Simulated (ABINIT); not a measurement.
# TaF3 (Pm-3m) in ABINIT: settings compared

Aim: see how the results for TaF3 move with the level of theory and the settings. Levels: PBE, LDA, PBEsol, RPBE. Tasks: band structure.

Everything below comes from runs of ABINIT 10.8.3 (patched build). Logs are shortened: lines on timing, memory, paths and dates and some standing lists are left out, and cuts for length are marked. The log counts tension as positive stress, the text compression.

## Step 1: Starting point

It takes space group Pm-3m (No. 221, cubic). Conventional cell: a = 3.901 Å, b = 3.901 Å, c = 3.901 Å, α = 90.00°, β = 90.00°, γ = 90.00°. Ta (site symmetry m-3m) is surrounded by 6 F at 1.95 Å. F (site symmetry 4/mmm) is surrounded by 2 Ta at 1.95 Å.

## Step 2: Band structure, PBE

run.abi reads:

```
ndtset 2

pp_dirpath "./"
pseudos "Ta.GGA_PBE-JTH.xml, F.GGA_PBE-JTH.xml"

acell 3*1.0 Angstrom
rprim
     3.9012000000     0.0000000000     0.0000000000
     0.0000000000     3.9012000000     0.0000000000
     0.0000000000     0.0000000000     3.9012000000
ntypat 2
znucl 73 9
natom 4
typat 1 2 2 2
xred
     0.0000000000     0.0000000000     0.0000000000
     0.0000000000     0.0000000000     0.5000000000
     0.0000000000     0.5000000000     0.0000000000
     0.5000000000     0.0000000000     0.0000000000

ecut 28.0
pawecutdg 50.0
pawxcdev 0

ixc 11

occopt 3
tsmear 0.05 eV

nstep 100

iomode 3
prtwf 0
prteig 0
prtebands 0
enunit 1
prtden1 1

kptopt1 1
ngkpt1 7 7 7
nshiftk1 1
shiftk1 0.0 0.0 0.0
nband1 21
tolvrs1 1.0e-9

iscf2 -2
getden2 1
nband2 27
nbdbuf2 4
tolwfr2 1.0e-11
kptopt2 -5
ndivsm2 8
prteig2 1
kptbounds2
     0.0000000000     0.0000000000     0.0000000000
     0.0000000000     0.5000000000     0.0000000000
     0.5000000000     0.5000000000     0.0000000000
     0.0000000000     0.0000000000     0.0000000000
     0.5000000000     0.5000000000     0.5000000000
     0.0000000000     0.5000000000     0.0000000000
```

Potentials or basis: JTH PAW PBE v2.0.

Run with:

```console
> abinit run.abi > log 2>&1
```

run.abo:

```text
.Version 10.8.3 of ABINIT
 DATASET    1 : space group Pm -3 m (#221); Bravais cP (primitive cubic)
================================================================================
 Values of the parameters that define the memory need for DATASET  1.
     intxc =       0    ionmov =       0      iscf =      17    lmnmax =      18
     lnmax =       6     mgfft =      36  mpssoang =       3    mqgrid =    3001
     natom =       4  nloc_mem =       2    nspden =       1   nspinor =       1
    nsppol =       1      nsym =      48    n1xccc =       1    ntypat =       2
    occopt =       3   xclevel =       2
       mpw =        2857          nfft =       46656          nkpt =          20
 PAW method is used; the additional fine FFT grid is defined by:
   mgfftf=        48    nfftf =    110592
================================================================================
================================================================================

 DATASET    2 : space group Pm -3 m (#221); Bravais cP (primitive cubic)
================================================================================
 Values of the parameters that define the memory need for DATASET  2.
     intxc =       0    ionmov =       0      iscf =      -2    lmnmax =      18
     lnmax =       6     mgfft =      36  mpssoang =       3    mqgrid =    3001
     natom =       4  nloc_mem =       2    nspden =       1   nspinor =       1
    nsppol =       1      nsym =      48    n1xccc =       1    ntypat =       2
    occopt =       3   xclevel =       2
       mpw =        2857          nfft =       46656          nkpt =          53
 PAW method is used; the additional fine FFT grid is defined by:
   mgfftf=        48    nfftf =    110592
================================================================================
================================================================================

--------------------------------------------------------------------------------
------------- Echo of variables that govern the present computation ------------
--------------------------------------------------------------------------------
 -outvars: echo values of preprocessed input variables --------
            acell      1.8897261259E+00  1.8897261259E+00  1.8897261259E+00 Bohr
              amu      1.80947900E+02  1.89984032E+01
             ecut      2.80000000E+01 Hartree
           enunit           1
           getden1          0
           getden2          1
             iscf1         17
             iscf2         -2
                       outvar_i_n : Printing only first  50 k-points.
              ixc          11
           jdtset        1    2
                       outvar_i_n : Printing only first  50 k-points.
           kptopt1          1
           kptopt2         -5
         kptrlatt        7    0    0      0    7    0      0    0    7
          kptrlen1     5.16053969E+01
          kptrlen2     3.00000000E+01
            natom           4
            nband1         21
            nband2         27
           nbdbuf1          0
           nbdbuf2          4
           ndtset           2
           ndivsm1          0
           ndivsm2          8
            ngfft          36      36      36
          ngfftdg          48      48      48
             nkpt1         20
             nkpt2         53
            nstep         100
             nsym          48
           ntypat           2
           occopt           3
        pawecutdg      5.00000000E+01 Hartree
         pawxcdev           0
        prtebands           0
           prteig1          0
           prteig2          1
            prtwf           0
            rprim      3.9012000000E+00  0.0000000000E+00  0.0000000000E+00
                       0.0000000000E+00  3.9012000000E+00  0.0000000000E+00
                       0.0000000000E+00  0.0000000000E+00  3.9012000000E+00
           shiftk1     0.00000000E+00  0.00000000E+00  0.00000000E+00
           shiftk2     5.00000000E-01  5.00000000E-01  5.00000000E-01
          spgroup         221
           tolvrs1     1.00000000E-09
           tolvrs2     0.00000000E+00
           tolwfr1     0.00000000E+00
           tolwfr2     1.00000000E-11
           tsmear      1.83746611E-03 Hartree
            typat      1  2  2  2
           useylm           1
                       outvars : Printing only first  50 k-points.
           xangst      0.0000000000E+00  0.0000000000E+00  0.0000000000E+00
                       0.0000000000E+00  0.0000000000E+00  1.9506000000E+00
                       0.0000000000E+00  1.9506000000E+00  0.0000000000E+00
                       1.9506000000E+00  0.0000000000E+00  0.0000000000E+00
            xcart      0.0000000000E+00  0.0000000000E+00  0.0000000000E+00
                       0.0000000000E+00  0.0000000000E+00  3.6860997812E+00
[... 263 lines left out ...]
         ecut(hartree)=     28.000   => boxcut(ratio)=   2.05004

 Fine grid specifications (used for densities):

 getcut: wavevector=  0.0000  0.0000  0.0000  ngfft=  48  48  48
         ecut(hartree)=     50.000   => boxcut(ratio)=   2.04547
--------------------------------------------------------------------------------

================================================================================
 Non-SCF case, kpt    1 (  0.00000  0.00000  0.00000), residuals and eigenvalues=
  7.27E-12  5.44E-12  8.69E-12  3.46E-12  8.10E-12  3.51E-12  3.68E-12  7.58E-12
  6.83E-12  3.82E-12  3.09E-12  1.77E-12  4.32E-12  6.68E-12  5.14E-12  4.71E-12
  1.68E-12  4.72E-12  6.03E-12  6.98E-12  3.24E-12  2.68E-12  1.81E-13  6.83E-07
  2.49E-05  5.99E-12  4.51E-12
 -2.4433E+00 -1.2241E+00 -1.2241E+00 -1.2241E+00 -9.3094E-01 -9.1969E-01
 -9.1969E-01 -2.3564E-01 -2.3564E-01 -2.3564E-01 -2.0225E-01 -2.0225E-01
 -2.0225E-01 -2.0070E-01 -2.0070E-01 -2.0070E-01  9.2522E-02  9.2522E-02
  9.2522E-02  1.1967E-01  2.3448E-01  2.3448E-01  4.5494E-01  4.5494E-01
  4.6729E-01  4.8410E-01  4.8410E-01
 Non-SCF case, kpt    2 (  0.00000  0.06250  0.00000), residuals and eigenvalues=
[... 505 lines left out ...]
 -8.7860E-01 -3.2672E-01 -2.3722E-01 -2.3354E-01 -2.2952E-01 -2.2906E-01
 -2.2112E-01 -2.0539E-01 -2.0325E-01 -2.0144E-01  9.8096E-02  1.5252E-01
  1.5270E-01  2.2353E-01  2.2683E-01  2.4259E-01  3.6889E-01  4.8997E-01
  5.1455E-01  5.3887E-01  5.4238E-01
 Non-SCF case, kpt   53 (  0.00000  0.50000  0.00000), residuals and eigenvalues=
  8.77E-12  7.03E-12  4.48E-12  6.89E-12  4.60E-12  7.83E-12  4.96E-12  9.84E-12
  8.27E-12  6.37E-12  5.38E-12  3.40E-12  5.31E-12  8.95E-12  4.24E-12  5.44E-12
  2.40E-12  8.74E-12  2.37E-12  2.24E-12  1.36E-12  4.34E-12  7.57E-12  1.92E-07
  4.50E-05  1.67E-05  2.35E-04
 -2.4432E+00 -1.2381E+00 -1.2239E+00 -1.2239E+00 -9.2688E-01 -9.1944E-01
 -8.7861E-01 -3.2674E-01 -2.3128E-01 -2.3128E-01 -2.2760E-01 -2.2760E-01
 -2.2711E-01 -2.0725E-01 -2.0087E-01 -2.0087E-01  9.5733E-02  1.5168E-01
  1.5168E-01  2.2061E-01  2.2549E-01  2.3902E-01  3.6809E-01  4.9388E-01
  5.2327E-01  5.4578E-01  5.4732E-01

--- !ResultsGS
iteration_state: {dtset: 2, }
comment   : Summary of ground state results
lattice_vectors:
- [  7.3721996,   0.0000000,   0.0000000, ]
- [  0.0000000,   7.3721996,   0.0000000, ]
- [  0.0000000,   0.0000000,   7.3721996, ]
lattice_lengths: [   7.37220,    7.37220,    7.37220, ]
lattice_angles: [ 90.000,  90.000,  90.000, ] # degrees, (23, 13, 12)
lattice_volume:   4.0067408E+02
convergence: {deltae:  0.000E+00, res2:  0.000E+00, residm:  9.996E-12, diffor:  0.000E+00, }
etotal    :  -1.32219156E+02
entropy   :   0.00000000E+00
fermie    :   1.37988963E-01
cartesian_stress_tensor: null
pressure_GPa: null
xred      :
- [  0.0000E+00,   0.0000E+00,   0.0000E+00, Ta]
- [  0.0000E+00,   0.0000E+00,   5.0000E-01,  F]
- [  0.0000E+00,   5.0000E-01,   0.0000E+00,  F]
- [  5.0000E-01,   0.0000E+00,   0.0000E+00,  F]
cartesian_forces: null
force_length_stats: {min: null, max: null, mean: null, }
...

 Integrated electronic density in atomic spheres:
 ------------------------------------------------
 Atom  Sphere_radius  Integrated_density
    1        2.41973         11.04085329
    2        1.40289          5.72950061
    3        1.40289          5.72950061
    4        1.40289          5.72950061

================================================================================

 ----iterations are completed or convergence reached----

 Mean square residual over all n,k,spin=   50.382E-13; max=  99.964E-13
 reduced coordinates (array xred) for    4 atoms
       0.000000000000      0.000000000000      0.000000000000
       0.000000000000      0.000000000000      0.500000000000
       0.000000000000      0.500000000000      0.000000000000
       0.500000000000      0.000000000000      0.000000000000

 cartesian coordinates (angstrom) at end:
    1      0.00000000000000     0.00000000000000     0.00000000000000
    2      0.00000000000000     0.00000000000000     1.95060000000000
    3      0.00000000000000     1.95060000000000     0.00000000000000
    4      1.95060000000000     0.00000000000000     0.00000000000000
 length scales=  1.889726125908  1.889726125908  1.889726125908 bohr
              =  1.000000000000  1.000000000000  1.000000000000 angstroms
 Eigenvalues (   eV  ) for nkpt=  53  k points:
 kpt#   1, nband= 27, wtk=  1.00000, kpt=  0.0000  0.0000  0.0000 (reduced coord)
 -66.48439  -33.31063  -33.31063  -33.31063  -25.33230  -25.02593  -25.02593   -6.41210
  -6.41210   -6.41210   -5.50343   -5.50343   -5.50343   -5.46127   -5.46127   -5.46127
   2.51765    2.51765    2.51765    3.25631    6.38049    6.38049   12.37960   12.37965
  12.71563   13.17294   13.17294
 kpt#   2, nband= 27, wtk=  1.00000, kpt=  0.0000  0.0625  0.0000 (reduced coord)
 -66.48432  -33.32629  -33.31040  -33.31040  -25.31629  -25.02566  -24.99698   -6.47602
  -6.41034   -6.41034   -5.53816   -5.52303   -5.52303   -5.50823   -5.46743   -5.46743
   2.52094    2.57839    2.57839    3.31842    6.38554    6.49610   11.89136   12.41397
  12.62832   13.19139   13.19140
 kpt#   3, nband= 27, wtk=  1.00000, kpt=  0.0000  0.1250  0.0000 (reduced coord)
 -66.48412  -33.37028  -33.30976  -33.30976  -25.28388  -25.02496  -24.90088   -6.69322
  -6.40594   -6.40594   -5.71036   -5.59302   -5.59302   -5.52361   -5.47147   -5.47147
   2.53026    2.75111    2.75111    3.49550    6.39970    6.80518   11.13963   12.51388
  12.72056   13.24867   13.24867
 kpt#   4, nband= 27, wtk=  1.00000, kpt=  0.0000  0.1875  0.0000 (reduced coord)
 -66.48382  -33.43449  -33.30880  -33.30880  -25.25753  -25.02390  -24.73319   -7.08419
[... 234 lines left out ...]
 -66.48224  -33.68800  -33.33698  -33.33642  -25.12075  -24.93311  -23.90707   -8.88887
  -6.65489   -6.49886   -6.39754   -6.36851   -5.81294   -5.71208   -5.50079   -5.47529
   2.85408    4.21729    4.23600    6.28095    6.31289    6.88147   10.10252   13.09994
  13.66134   13.76329   14.50350
 kpt#  52, nband= 27, wtk=  1.00000, kpt=  0.0455  0.5000  0.0455 (reduced coord)
 -66.48246  -33.68879  -33.31300  -33.31284  -25.19605  -24.99737  -23.90783   -8.89061
  -6.45505   -6.35486   -6.24546   -6.23295   -6.01700   -5.58901   -5.53069   -5.48136
   2.66934    4.15019    4.15508    6.08257    6.17228    6.60124   10.03795   13.33287
  14.00174   14.66351   14.75904
 kpt#  53, nband= 27, wtk=  1.00000, kpt=  0.0000  0.5000  0.0000 (reduced coord)
 -66.48253  -33.68907  -33.30471  -33.30471  -25.22179  -25.01933  -23.90808   -8.89113
  -6.29346   -6.29346   -6.19323   -6.19323   -6.17997   -5.63968   -5.46605   -5.46605
   2.60501    4.12750    4.12750    6.00307    6.13580    6.50411   10.01613   13.43928
  14.23903   14.85146   14.89341

== END DATASET(S) ==============================================================
================================================================================

 -outvars: echo values of variables after computation  --------
            acell      1.8897261259E+00  1.8897261259E+00  1.8897261259E+00 Bohr
           etotal1    -1.3221915559E+02
            fcart1    -0.0000000000E+00 -0.0000000000E+00 -0.0000000000E+00
                      -0.0000000000E+00 -0.0000000000E+00 -0.0000000000E+00
                      -0.0000000000E+00 -0.0000000000E+00 -0.0000000000E+00
                      -0.0000000000E+00 -0.0000000000E+00 -0.0000000000E+00
            rprim      3.9012000000E+00  0.0000000000E+00  0.0000000000E+00
                       0.0000000000E+00  3.9012000000E+00  0.0000000000E+00
                       0.0000000000E+00  0.0000000000E+00  3.9012000000E+00
           strten1    -8.3834300599E-04 -8.3834300599E-04 -8.3834300599E-04
                       0.0000000000E+00  0.0000000000E+00  0.0000000000E+00
           xangst      0.0000000000E+00  0.0000000000E+00  0.0000000000E+00
                       0.0000000000E+00  0.0000000000E+00  1.9506000000E+00
                       0.0000000000E+00  1.9506000000E+00  0.0000000000E+00
                       1.9506000000E+00  0.0000000000E+00  0.0000000000E+00
             xred      0.0000000000E+00  0.0000000000E+00  0.0000000000E+00
                       0.0000000000E+00  0.0000000000E+00  5.0000000000E-01
                       0.0000000000E+00  5.0000000000E-01  0.0000000000E+00
                       5.0000000000E-01  0.0000000000E+00  0.0000000000E+00
 Calculation completed.
```

Wall time 2.3 min (1 thread of Arm Neoverse V1, shared host); peak memory 0.17 GiB.

Results:

| Quantity | Value |
| --- | --- |
| Free energy | -3597.8665 eV |
| Pressure | 24.7 GPa |
| Band gap on the k mesh | none (metal or under the smearing width) |

Levels at the corners of the path, in eV from the Fermi level:
```tsv
point	band 14	band 15	band 16	band 17	band 18	band 19	band 20	band 21
Γ	-9.22	-9.22	-9.22	-1.24	-1.24	-1.24	-0.50	2.63
X	-9.39	-9.22	-9.22	-1.15	0.37	0.37	2.25	2.38
M	-9.64	-9.64	-8.59	0.48	0.48	1.50	3.32	4.87
Γ	-9.22	-9.22	-9.22	-1.24	-1.24	-1.24	-0.50	2.63
R	-8.59	-8.59	-8.59	1.78	1.78	1.78	3.66	7.50
X	-9.39	-9.22	-9.22	-1.15	0.37	0.37	2.25	2.38
```

Caveat: spin-orbit coupling is left out, which moves the levels of the heavy elements; the atomic spheres overlap.

## Step 3: Band structure, LDA

Changes to run.abi since step 2:

```diff
@@ -22,5 +22,4 @@
 pawecutdg 50.0
-pawxcdev 0
 
-ixc 11
+ixc 7
```

Potentials or basis: JTH PAW PBE v2.0.

Run with:

```console
> abinit run.abi > log 2>&1
```

Wall time 2.1 min (1 thread of Arm Neoverse V1, shared host); peak memory 0.15 GiB.

Results (log left out):

```yaml
Free_energy: -3603.2105 eV
Pressure: 14.8 GPa
Band_gap_on_the_k_mesh: none (metal or under the smearing width)
```

Levels at the corners of the path, in eV from the Fermi level:
```csv
point,band 14,band 15,band 16,band 17,band 18,band 19,band 20,band 21
Γ,-9.07,-9.07,-9.07,-1.26,-1.26,-1.26,-0.62,2.59
X,-9.24,-9.07,-9.07,-1.17,0.39,0.39,2.17,2.21
M,-9.49,-9.49,-8.42,0.50,0.50,1.51,3.29,4.68
Γ,-9.07,-9.07,-9.07,-1.26,-1.26,-1.26,-0.62,2.59
R,-8.41,-8.41,-8.41,1.82,1.82,1.82,3.45,7.48
X,-9.24,-9.07,-9.07,-1.17,0.39,0.39,2.17,2.21
```

Caveat: the PAW data sets were made with another functional, which shifts forces and pressure a little; spin-orbit coupling is left out, which moves the levels of the heavy elements; the atomic spheres overlap.

## Step 4: Band structure, PBEsol

Changes to run.abi since step 3:

```diff
@@ -22,4 +22,5 @@
 pawecutdg 50.0
+pawxcdev 0
 
-ixc 7
+ixc -116133
```

Run with:

```console
> abinit run.abi > log 2>&1
```

It took 2.6 min on 1 thread of Arm Neoverse V1, shared host; peak memory 0.17 GiB.

Results (log left out):

| Item | Value |
| --- | --- |
| Free energy | -3593.5239 eV |
| Pressure | 19.9 GPa |
| Band gap on the k mesh | none (metal or under the smearing width) |

Levels at the corners of the path, in eV from the Fermi level:
| point | band 14 | band 15 | band 16 | band 17 | band 18 | band 19 | band 20 | band 21 |
| --- | --- | --- | --- | --- | --- | --- | --- | --- |
| Γ | -9.14 | -9.14 | -9.14 | -1.26 | -1.26 | -1.26 | -0.46 | 2.61 |
| X | -9.32 | -9.15 | -9.15 | -1.17 | 0.38 | 0.38 | 2.24 | 2.45 |
| M | -9.57 | -9.57 | -8.51 | 0.49 | 0.49 | 1.53 | 3.29 | 4.97 |
| Γ | -9.14 | -9.14 | -9.14 | -1.26 | -1.26 | -1.26 | -0.46 | 2.61 |
| R | -8.51 | -8.51 | -8.51 | 1.81 | 1.81 | 1.81 | 3.74 | 7.52 |
| X | -9.32 | -9.15 | -9.15 | -1.17 | 0.38 | 0.38 | 2.24 | 2.45 |

Caveat: the PAW data sets were made with another functional, which shifts forces and pressure a little; spin-orbit coupling is left out, which moves the levels of the heavy elements; the atomic spheres overlap.

## Step 5: Band structure, RPBE

Changes to run.abi since step 4:

```diff
@@ -24,3 +24,3 @@
 
-ixc -116133
+ixc 15
```

Run with:

```console
> abinit run.abi > log 2>&1
```

It took 2.5 min on 1 thread of Arm Neoverse V1, shared host; peak memory 0.17 GiB.

The run converged. Its results:

* Free energy: -3594.1263 eV
* Pressure: 28.3 GPa
* Band gap on the k mesh: none (metal or under the smearing width)

Levels at the corners of the path, in eV from the Fermi level:
| point | band 14 | band 15 | band 16 | band 17 | band 18 | band 19 | band 20 | band 21 |
| --- | --- | --- | --- | --- | --- | --- | --- | --- |
| Γ | -9.27 | -9.27 | -9.27 | -1.23 | -1.23 | -1.23 | -0.35 | 2.63 |
| X | -9.45 | -9.27 | -9.27 | -1.15 | 0.37 | 0.37 | 2.36 | 2.53 |
| M | -9.68 | -9.68 | -8.66 | 0.47 | 0.47 | 1.50 | 3.33 | 4.97 |
| Γ | -9.27 | -9.27 | -9.27 | -1.23 | -1.23 | -1.23 | -0.35 | 2.63 |
| R | -8.65 | -8.65 | -8.65 | 1.77 | 1.77 | 1.77 | 3.79 | 7.51 |
| X | -9.45 | -9.27 | -9.27 | -1.15 | 0.37 | 0.37 | 2.36 | 2.53 |

Caveat: the pressure on the cell as given is tens of GPa; the PAW data sets were made with another functional, which shifts forces and pressure a little; spin-orbit coupling is left out, which moves the levels of the heavy elements; the atomic spheres overlap.

## Step 6: Overview

```csv
level,gap on the mesh (eV),pressure (GPa)
PBE,none,24.7
LDA,none,14.8
PBEsol,none,19.9
RPBE,none,28.3
```

Alike in all rows: task band structure; potentials or basis JTH PAW PBE v2.0; no spin polarisation; cell as given; k mesh 7 × 7 × 7; cutoff (eV) 762; smearing fermi-dirac 0.05 eV.

Every run on the cell as given and a fine mesh finds a metal. The pressure there spans 14.8 GPa (LDA) to 28.3 GPa (RPBE); a positive pressure means that this level wants a larger cell, a negative one a smaller.

Caveats: spin-orbit coupling is left out, which moves the levels of the heavy elements; the atomic spheres overlap; the PAW data sets were made with another functional, which shifts forces and pressure a little (some runs); the pressure on the cell as given is tens of GPa (some runs).

Total energies depend on the potentials used, so only differences within one code and one set of settings carry meaning.
